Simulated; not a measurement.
# HBr with CH2F2: superposition error and deformation, part 3 of 3

Gaussian basis.

## 19. B3LYP-D4/def2-TZVPPD

The inputs:

free-a/in.yaml

```yaml
crystal:
  periodic: [false, false, false]
  atoms:
    - {symbol: Br, position_ang: [-0.247732, 0.780998, -2.832068]}
    - {symbol: H, position_ang: [-0.327791, -0.330912, -1.951614]}
basis:
  gaussian: {orbitals: "def2-TZVPPD.json"}
hamiltonian: {xc: {name: B3LYP}, dispersion: d4}
```

free-b/in.yaml

```yaml
crystal:
  periodic: [false, false, false]
  atoms:
    - {symbol: F, position_ang: [0.046654, -1.070906, 0.091824]}
    - {symbol: C, position_ang: [0.176327, -0.049882, 0.967474]}
    - {symbol: F, position_ang: [-0.998530, 0.115543, 1.614271]}
    - {symbol: H, position_ang: [0.947254, -0.308785, 1.698469]}
    - {symbol: H, position_ang: [0.403821, 0.863845, 0.411544]}
basis:
  gaussian: {orbitals: "def2-TZVPPD.json"}
hamiltonian: {xc: {name: B3LYP}, dispersion: d4}
```

The same command starts each run, in its folder.

Launch:

```
> dft run in.yaml --threads 4 --pin off --events-out ev --progress --plain --max-ram 9574MiB
```

Log of free-a, shortened:

```text
Functional definition: B3LYP
  name "B3LYP"
  cite "Stephens, Devlin, Chabalowski & Frisch, J. Phys. Chem. 98, 11623 (1994) doi:10.1021/j100096a001"
  cite "Becke, Phys. Rev. A 38, 3098 (1988) doi:10.1103/PhysRevA.38.3098"
  cite "Lee, Yang & Parr, Phys. Rev. B 37, 785 (1988) doi:10.1103/PhysRevB.37.785"
  cite "Vosko, Wilk & Nusair, Can. J. Phys. 58, 1200 (1980) doi:10.1139/p80-159"
[...]
515 factors; their error is unknown
[...]
mean field -70063.61974223 eV, -2574.7905346997 hartree, gradient 6.3e-6 eV, S^2 0.000000; 0 other end points of the search recorded, 0 dependent functions left out
reference -70063.61993082 eV, -2574.7905416305 hartree; 18, 18 occupied and 56, 56 virtual orbitals, 515 factors
Total energy: -70063.63106424 eV, -2574.7909507761 hartree
```

free-b printed, shortened:

```text
[... 6 set-up lines as earlier in the session ...]
[...]
686 factors; their error is unknown
[...]
mean field -6506.19835119 eV, -239.0983793466 hartree, gradient 1.1e-5 eV, S^2 0.000000; 0 other end points of the search recorded, 0 dependent functions left out
reference -6506.19858047 eV, -239.0983877725 hartree; 13, 13 occupied and 138, 138 virtual orbitals, 686 factors
Total energy: -6506.25730952 eV, -239.1005460253 hartree
```

Times: 0.45 s (free-a), 1.4 s (free-b) on 4 threads of AMD EPYC 7R43, shared host.

## 20. wB97X-V/def2-TZVPPD

The same edit goes into each in.yaml of step 19 (free-a, free-b):

```diff
-hamiltonian: {xc: {name: B3LYP}, dispersion: d4}
+hamiltonian: {xc: {name: wB97X-V}}
```

Each run has its own folder and the same command.

Launch:

```
> dft run in.yaml --threads 4 --pin off --events-out ev --progress --plain --max-ram 9574MiB
```

Output in free-a, shortened:

```text
[... 5 set-up lines as earlier in the session ...]
[...]
      + integral(e_c_pw_opposite_spin*poly(b97_u_opposite, cos0, cos1)) + vv10(b, c)
515 factors; their error is unknown
102 factors; integrals over basis functions are off by at most 6.0e-5 eV
[...]
mean field -70056.31846597 eV, -2574.5222177462 hartree, gradient 1.7e-5 eV, S^2 0.000000; 0 other end points of the search recorded, 0 dependent functions left out
reference -70056.31846417 eV, -2574.5222176801 hartree; 18, 18 occupied and 56, 56 virtual orbitals, 515 factors
Total energy: -70056.31846417 eV, -2574.5222176801 hartree
```

Log of free-b, shortened:

```text
[... 5 set-up lines as earlier in the session ...]
[...]
      + integral(e_c_pw_opposite_spin*poly(b97_u_opposite, cos0, cos1)) + vv10(b, c)
686 factors; their error is unknown
203 factors; integrals over basis functions are off by at most 2.2e-5 eV
[...]
mean field -6503.94232267 eV, -239.0154718275 hartree, gradient 2.5e-5 eV, S^2 0.000000; 0 other end points of the search recorded, 0 dependent functions left out
reference -6503.94232042 eV, -239.0154717450 hartree; 13, 13 occupied and 138, 138 virtual orbitals, 686 factors
Total energy: -6503.94232042 eV, -239.0154717450 hartree
```

They took 0.95 s (free-a), 2.7 s (free-b) on 4 threads of AMD EPYC 7R43, shared host.

## 21. wB97M-V/def2-TZVPPD

Each input of step 20 (free-a, free-b) changes in the same lines:

```diff
-hamiltonian: {xc: {name: wB97X-V}}
+hamiltonian: {xc: {name: wB97M-V}}
```

One command serves all of them, each in its own folder.

Launch:

```
> dft run in.yaml --threads 4 --pin off --events-out ev --progress --plain --max-ram 9574MiB
```

Output in free-a, shortened:

```text
[... 5 set-up lines as earlier in the session ...]
  # Of w^i u^j: cxij and so on, Table III.
[...]
  gx(w, u) = 1 - cx + cx01*u + cx10*w
[...]
      + integral(e_c_pw_mod_opposite_spin*gos(b97_w_opposite, b97_u_opposite)) + vv10(b, c)
508 factors; their error is unknown
102 factors; integrals over basis functions are off by at most 6.0e-5 eV
[...]
mean field -70058.70045861 eV, -2574.6097543610 hartree, gradient 1.6e-5 eV, S^2 0.000000; 0 other end points of the search recorded, 0 dependent functions left out
reference -70058.70050829 eV, -2574.6097561870 hartree; 18, 18 occupied and 56, 56 virtual orbitals, 508 factors
Total energy: -70058.70050829 eV, -2574.6097561870 hartree
```

Log of free-b, shortened:

```text
[... 5 set-up lines as earlier in the session ...]
  # Of w^i u^j: cxij and so on, Table III.
[...]
  gx(w, u) = 1 - cx + cx01*u + cx10*w
[...]
      + integral(e_c_pw_mod_opposite_spin*gos(b97_w_opposite, b97_u_opposite)) + vv10(b, c)
686 factors; their error is unknown
203 factors; integrals over basis functions are off by at most 2.2e-5 eV
[...]
mean field -6504.21087385 eV, -239.0253409016 hartree, gradient 1.6e-5 eV, S^2 0.000000; 0 other end points of the search recorded, 0 dependent functions left out
reference -6504.21092974 eV, -239.0253429554 hartree; 13, 13 occupied and 138, 138 virtual orbitals, 686 factors
Total energy: -6504.21092974 eV, -239.0253429554 hartree
```

Wall times: 1 s (free-a), 2.8 s (free-b) on 4 threads of AMD EPYC 7R43, shared host.

## 22. B2PLYP/def2-TZVPPD

The same edit goes into each in.yaml of step 21 (free-a, free-b):

```diff
-hamiltonian: {xc: {name: wB97M-V}}
+hamiltonian: {xc: {name: B2PLYP}}
```

One command serves all of them, each in its own folder.

Launch:

```
> dft run in.yaml --threads 4 --pin off --events-out ev --progress --plain --max-ram 9574MiB
```

Log of free-a, shortened:

```text
[... 5 set-up lines as earlier in the session ...]
[...]
448 factors; integrals over basis functions are off by at most 1.5e-3 eV
[...]
mean field -70049.80359893 eV, -2574.2828007984 hartree, gradient 2.0e-6 eV, S^2 0.000000; 0 other end points of the search recorded, 0 dependent functions left out
9 core orbitals not correlated: weight in the atoms' cores, before any rotation towards them, 1.000 or more for the frozen orbitals, at most 0.000 for the correlated occupied ones
reference -70049.80371423 eV, -2574.2828050355 hartree; 9, 9 occupied and 56, 56 virtual orbitals, 448 factors
second order -9.29735740 eV of doubles, -0.00000000 eV of singles
Total energy: -70052.31400072 eV, -2574.3750563627 hartree
```

free-b printed, shortened:

```text
[... 5 set-up lines as earlier in the session ...]
[...]
931 factors; integrals over basis functions are off by at most 8.3e-4 eV
[...]
mean field -6496.43105189 eV, -238.7394377179 hartree, gradient 3.9e-6 eV, S^2 0.000000; 0 other end points of the search recorded, 0 dependent functions left out
3 core orbitals not correlated: weight in the atoms' cores, before any rotation towards them, 1.000 or more for the frozen orbitals, at most 0.000 for the correlated occupied ones
reference -6496.43118894 eV, -238.7394427542 hartree; 10, 10 occupied and 138, 138 virtual orbitals, 931 factors
second order -21.73245534 eV of doubles, -0.00000000 eV of singles
Total energy: -6502.29895188 eV, -238.9550790650 hartree
```

They took 0.6 s (free-a), 2.1 s (free-b) on 4 threads of AMD EPYC 7R43, shared host.

## 23. BLYP-D4/def2-TZVPPD

The same edit goes into each in.yaml of step 22 (free-a, free-b):

```diff
-hamiltonian: {xc: {name: B2PLYP}}
+hamiltonian: {xc: {name: BLYP}, dispersion: d4}
```

One command serves all of them, each in its own folder.

Launch:

```
> dft run in.yaml --threads 4 --pin off --events-out ev --progress --plain --max-ram 9574MiB
```

Log of free-a, shortened:

```text
[... 4 set-up lines as earlier in the session ...]
[...]
479 factors; their error is unknown
[...]
mean field -70063.42414140 eV, -2574.7833465019 hartree, gradient 1.9e-5 eV, S^2 0.000000; 0 other end points of the search recorded, 0 dependent functions left out
reference -70063.42440101 eV, -2574.7833560425 hartree; 18, 18 occupied and 56, 56 virtual orbitals, 479 factors
Total energy: -70063.44037293 eV, -2574.7839429996 hartree
```

Output in free-b, shortened:

```text
[... 4 set-up lines as earlier in the session ...]
[...]
686 factors; their error is unknown
[...]
mean field -6505.24155191 eV, -239.0632176217 hartree, gradient 3.1e-5 eV, S^2 0.000000; 0 other end points of the search recorded, 0 dependent functions left out
reference -6505.24186571 eV, -239.0632291536 hartree; 13, 13 occupied and 138, 138 virtual orbitals, 686 factors
Total energy: -6505.32923139 eV, -239.0664397832 hartree
```

Wall times: 0.4 s (free-a), 1.2 s (free-b) on 4 threads of AMD EPYC 7R43, shared host.

## 24. revPBE-D4/def2-TZVPPD

Each input of step 23 (free-a, free-b) changes in the same lines:

```diff
-hamiltonian: {xc: {name: BLYP}, dispersion: d4}
+hamiltonian: {xc: {name: revPBE}, dispersion: d4}
```

The same command starts each run, in its folder.

Launch:

```
> dft run in.yaml --threads 4 --pin off --events-out ev --progress --plain --max-ram 9574MiB
```

free-a printed, shortened:

```text
[... 4 set-up lines as earlier in the session ...]
[...]
479 factors; their error is unknown
[...]
mean field -70056.79573423 eV, -2574.5397570315 hartree, gradient 3.8e-5 eV, S^2 0.000000; 0 other end points of the search recorded, 0 dependent functions left out
reference -70056.79579125 eV, -2574.5397591266 hartree; 18, 18 occupied and 56, 56 virtual orbitals, 479 factors
Total energy: -70056.82093374 eV, -2574.5406830960 hartree
```

Log of free-b, shortened:

```text
[... 4 set-up lines as earlier in the session ...]
[...]
686 factors; their error is unknown
[...]
mean field -6503.95623966 eV, -239.0159832677 hartree, gradient 1.0e-5 eV, S^2 0.000000; 0 other end points of the search recorded, 0 dependent functions left out
reference -6503.95629915 eV, -239.0159854539 hartree; 13, 13 occupied and 138, 138 virtual orbitals, 686 factors
Total energy: -6504.11440158 eV, -239.0217956109 hartree
```

Times: 0.35 s (free-a), 0.96 s (free-b) on 4 threads of AMD EPYC 7R43, shared host.

## 25. B97M-V/def2-TZVPPD

Each input of step 24 (free-a, free-b) changes in the same lines:

```diff
-hamiltonian: {xc: {name: revPBE}, dispersion: d4}
+hamiltonian: {xc: {name: B97M-V}}
```

The same command starts each run, in its folder.

Launch:

```
> dft run in.yaml --threads 4 --pin off --events-out ev --progress --plain --max-ram 9574MiB
```

Output in free-a, shortened:

```text
[... 5 set-up lines as earlier in the session ...]
  # Of w^i u^j: cxij and so on, Table III.
[...]
  gx(w, u) = cx00 + cx01*u + cx02*u^2 + (cx10 + cx11*u)*w
[...]
  gos(w, u) = cos00 + cos01*u + cos03*u^3 + cos10*w + cos32*w^3*u^2
[...]
      + integral(e_c_pw_mod_opposite_spin*gos(b97_w_opposite, b97_u_opposite)) + vv10(b, c)
479 factors; their error is unknown
[...]
mean field -70050.15837546 eV, -2574.2958385953 hartree, gradient 2.4e-5 eV, S^2 0.000000; 0 other end points of the search recorded, 0 dependent functions left out
reference -70050.15843932 eV, -2574.2958409423 hartree; 18, 18 occupied and 56, 56 virtual orbitals, 479 factors
Total energy: -70050.15843932 eV, -2574.2958409423 hartree
```

Log of free-b, shortened:

```text
[... 5 set-up lines as earlier in the session ...]
  # Of w^i u^j: cxij and so on, Table III.
[...]
  gx(w, u) = cx00 + cx01*u + cx02*u^2 + (cx10 + cx11*u)*w
[...]
  gos(w, u) = cos00 + cos01*u + cos03*u^3 + cos10*w + cos32*w^3*u^2
[...]
      + integral(e_c_pw_mod_opposite_spin*gos(b97_w_opposite, b97_u_opposite)) + vv10(b, c)
686 factors; their error is unknown
[...]
mean field -6504.04532216 eV, -239.0192569891 hartree, gradient 3.5e-5 eV, S^2 0.000000; 0 other end points of the search recorded, 0 dependent functions left out
reference -6504.04538800 eV, -239.0192594086 hartree; 13, 13 occupied and 138, 138 virtual orbitals, 686 factors
Total energy: -6504.04538800 eV, -239.0192594086 hartree
```

Times: 0.9 s (free-a), 3.1 s (free-b) on 4 threads of AMD EPYC 7R43, shared host.

## 26. HSE06-D4/def2-TZVPPD

The same edit goes into each in.yaml of step 25 (free-a, free-b):

```diff
-hamiltonian: {xc: {name: B97M-V}}
+hamiltonian: {xc: hse06, dispersion: d4}
```

The same command starts each run, in its folder.

Launch:

```
> dft run in.yaml --threads 4 --pin off --events-out ev --progress --plain --max-ram 9574MiB
```

Log of free-a, shortened:

```text
[... 6 set-up lines as earlier in the session ...]
[...]
531 factors; their error is unknown
36 factors; integrals over basis functions are off by at most 9.7e-5 eV
[...]
mean field -70054.73058578 eV, -2574.4638642255 hartree, gradient 8.9e-5 eV, S^2 0.000000; 0 other end points of the search recorded, 0 dependent functions left out
reference -70054.73062360 eV, -2574.4638656155 hartree; 18, 18 occupied and 56, 56 virtual orbitals, 531 factors
Total energy: -70054.73569798 eV, -2574.4640520954 hartree
```

Log of free-b, shortened:

```text
[... 6 set-up lines as earlier in the session ...]
[...]
686 factors; their error is unknown
58 factors; integrals over basis functions are off by at most 6.6e-6 eV
[...]
mean field -6499.35218043 eV, -238.8467872115 hartree, gradient 8.5e-5 eV, S^2 0.000000; 0 other end points of the search recorded, 0 dependent functions left out
reference -6499.35222619 eV, -238.8467888935 hartree; 13, 13 occupied and 138, 138 virtual orbitals, 686 factors
Total energy: -6499.37907119 eV, -238.8477754289 hartree
```

Times: 0.55 s (free-a), 1.4 s (free-b) on 4 threads of AMD EPYC 7R43, shared host.

## 27. CCSD(T)/def2-TZVPPD

The same edit goes into each in.yaml of step 26 (free-a, free-b):

```diff
-hamiltonian: {xc: hse06, dispersion: d4}
+correlation: {method: ccsd_t}
```

Each run has its own folder and the same command.

Launch:

```
> dft run in.yaml --threads 4 --pin off --events-out ev --progress --plain --max-ram 9574MiB
```

Output in free-a, shortened:

```text
[... 4 set-up lines as earlier in the session ...]
[...]
448 factors; integrals over basis functions are off by at most 1.5e-3 eV
[...]
mean field -70014.95852865 eV, -2573.0022680845 hartree, gradient 1.7e-6 eV, S^2 0.000000; 0 other end points of the search recorded, 0 dependent functions left out
9 core orbitals not correlated: weight in the atoms' cores, before any rotation towards them, 1.000 or more for the frozen orbitals, at most 0.000 for the correlated occupied ones
reference -70014.95852865 eV, -2573.0022680845 hartree; 9, 9 occupied and 56, 56 virtual orbitals, 448 factors
second order -7.87999950 eV of doubles, -0.00000000 eV of singles
cycle   1  -7.96291172 eV  change   -8.3e-2 eV  update   4.5e-2
[...]
cycle   7  -8.14975574 eV  change    2.8e-6 eV  update   1.3e-5
perturbative correction -0.24559987 eV, -0.0090256286 hartree
Total energy: -70023.35388425 eV, -2573.3107917122 hartree
```

Output in free-b, shortened:

```text
[... 4 set-up lines as earlier in the session ...]
[...]
931 factors; integrals over basis functions are off by at most 8.3e-4 eV
[...]
mean field -6476.57743073 eV, -238.0098305975 hartree, gradient 1.2e-6 eV, S^2 0.000000; 0 other end points of the search recorded, 0 dependent functions left out
3 core orbitals not correlated: weight in the atoms' cores, before any rotation towards them, 1.000 or more for the frozen orbitals, at most 0.000 for the correlated occupied ones
reference -6476.57743073 eV, -238.0098305975 hartree; 10, 10 occupied and 138, 138 virtual orbitals, 931 factors
second order -18.33120345 eV of doubles, -0.00000000 eV of singles
cycle   1  -18.20053512 eV  change    1.3e-1 eV  update   8.4e-2
[...]
cycle   9  -18.64713646 eV  change   -4.3e-6 eV  update   1.1e-5
perturbative correction -0.57281636 eV, -0.0210506131 hartree
Total energy: -6495.79738356 eV, -238.7161508361 hartree
```

Wall times: 0.85 s (free-a), 13 s (free-b) on 4 threads of AMD EPYC 7R43, shared host; peak memory 1.1 GiB.

## 28. The split

```csv
method,interaction with counterpoise (kcal/mol),without,superposition error,deformation,binding energy
PBE-D4,-2.45,-2.56,0.11,-0.06,-2.52
revPBE-D4,-1.98,-2.09,0.11,-0.09,-2.06
BLYP-D4,-2.11,-2.22,0.11,-0.12,-2.23
r2SCAN-D4,-2.35,-2.45,0.10,-0.01,-2.35
B97M-V,-2.30,-2.42,0.13,0.04,-2.26
PBE0-D4,-2.34,-2.45,0.10,0.05,-2.30
B3LYP-D4,-2.28,-2.38,0.10,-0.02,-2.29
HSE06-D4,-2.34,-2.45,0.10,0.05,-2.30
wB97X-V,-2.26,-2.36,0.10,0.01,-2.25
wB97M-V,-2.21,-2.31,0.10,0.01,-2.20
B2PLYP,-1.57,-1.86,0.29,0.00,-1.57
Hartree-Fock,-0.49,-0.58,0.10,0.16,-0.33
MP2,-2.11,-2.83,0.73,0.03,-2.08
CCSD,-1.71,-2.39,0.68,0.05,-1.66
CCSD(T),-1.96,-2.69,0.74,0.02,-1.94
```

## 29. Outcome

The summary covers parts 1 to 3.

| quantity | value |
| --- | --- |
| interaction, CCSD(T) | -1.96 kcal/mol |
| superposition error | 0.74 kcal/mol |
| deformation | 0.02 kcal/mol |
| binding energy | -1.94 kcal/mol |

**Reading.** In this basis the superposition error is 0.74 kcal/mol for CCSD(T) and 0.11 kcal/mol on average for the plain functionals: correlated methods borrow far more, since they need many more functions to converge. Deformation takes back 1 % of the interaction. The free shapes are PBE0-D4 minima, so other methods can show a small negative deformation energy.
